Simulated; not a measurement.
Program: an electronic-structure code.

Input:

```yaml
accuracy: low
crystal:
  lattice:
    - [5.36991, 0.0, 0.0]
    - [-2.684955, 9.948177, 0.0]
    - [0.0, 0.0, 17.061533]
  atoms:
    - { symbol: Ti, position: [0.0, 0.0, 0.0586114] }
    - { symbol: Ti, position: [0.62910875, 0.79821289, 0.1634926] }
    - { symbol: O, position: [0.9036684, 0.8073367, 0.0900991] }
    - { symbol: O, position: [0.49625907, 0.56981341, 0.20770508] }
    - { symbol: O, position: [0.7486477, 0.9972954, 0.1407704] }
    - { symbol: O, position: [0.3645423, 0.7290847, 0.1028881] }
    - { symbol: Ti, position: [0.2682107, 0.5364214, 0.1343759] }
    - { symbol: Ti, position: [0.3841054, 0.2682107, 0.0964936] }
    - { symbol: O, position: [0.07083794, 0.28927931, 0.10410701] }
    - { symbol: O, position: [0.2877737, 0.0755475, 0.1279813] }
    - { symbol: O, position: [0.480437, 0.460874, 0.0650059] }
    - { symbol: O, position: [0.61506373, 0.28504679, 0.17697255] }
    - { symbol: Ti, position: [0.50017131, 0.08347917, 0.2161849] }
    - { symbol: Ti, position: [0.13023378, 0.86854643, 0.28892713] }
    - { symbol: O, position: [0.3977962, 0.88511197, 0.22501061] }
    - { symbol: O, position: [0.09273158, 0.70602392, 0.34936321] }
    - { symbol: O, position: [0.23422541, 0.06406586, 0.28409222] }
    - { symbol: O, position: [0.82054667, 0.77094244, 0.25272482] }
    - { symbol: Ti, position: [0.85578842, 0.58684183, 0.28158004] }
    - { symbol: Ti, position: [0.8981379, 0.31830289, 0.26907278] }
    - { symbol: O, position: [0.78472522, 0.44153683, 0.33682155] }
    - { symbol: O, position: [0.75310875, 0.13043672, 0.28942158] }
    - { symbol: O, position: [-0.02414509, 0.52536848, 0.19589243] }
    - { symbol: O, position: [0.20361419, 0.36169533, 0.2722439] }
basis:
  ecutwfc: 420.0
kpoints:
  mp_grid: { grid: [2, 1, 1] }
hamiltonian:
  xc: pbe
  dispersion: d3bj
  pseudopotentials: { kind: paw, paw: { folder: soft_1 } }
scf:
  occupations: { method: fermi_dirac, width: 0.02 }
  lower_state_search: "off"
  max_iter: 94
md:
  timestep: 1
  n_steps: 25
  ensemble: nvt_langevin
  temperature: 1800.0
  initial_velocities: maxwell_boltzmann
  seed: 306371
  friction: 0.005
  constraints: [{ sites: [0, 2, 4, 5, 6, 7, 9, 10] }]
  dt: 0.5
```

Command:

```bash
$ dft run input.yaml --threads 2 --pin off --max-ram 5120MiB --backend cpu --events-out ev --progress --plain --runs-dir out
```

Question: What does the program answer?

Answer: The program refused the input.

```
Error: YAML parse error: error: line 53 column 3: unknown field `dt`, expected one of timestep, n_steps, ensemble, temperature, temperature_schedule, friction, pressure, stress_2d, fix_cell, beads, quantum_up_to, nose_hoover, initial_velocities, initial_site_velocities, seed, constraints, density_extrapolation, masses
  --> <input>:53:3
   |
51 |   friction: 0.005
52 |   constraints: [{ sites: [0, 2, 4, 5, 6, 7, 9, 10] }]
53 |   dt: 0.5
   |   ^ unknown field `dt`, expected one of timestep, n_steps, ensemble, temperature, temperature_schedule, friction, pressure, stress_2d, fix_cell, beads, quantum_up_to, nose_hoover, initial_velocities, initial_site_velocities, seed, constraints, density_extrapolation, masses
54 | checkpoint: { write: ck, compress: false, write_wavefunctions: fals…
```

Time and hardware: the PBE-D3(BJ) dynamics run behind this (24 atoms in its input) lasted 0.02 s of wall time on 2 threads of Intel Xeon Platinum 8375C (Ice Lake). The host was shared with other jobs. The program was a development build.
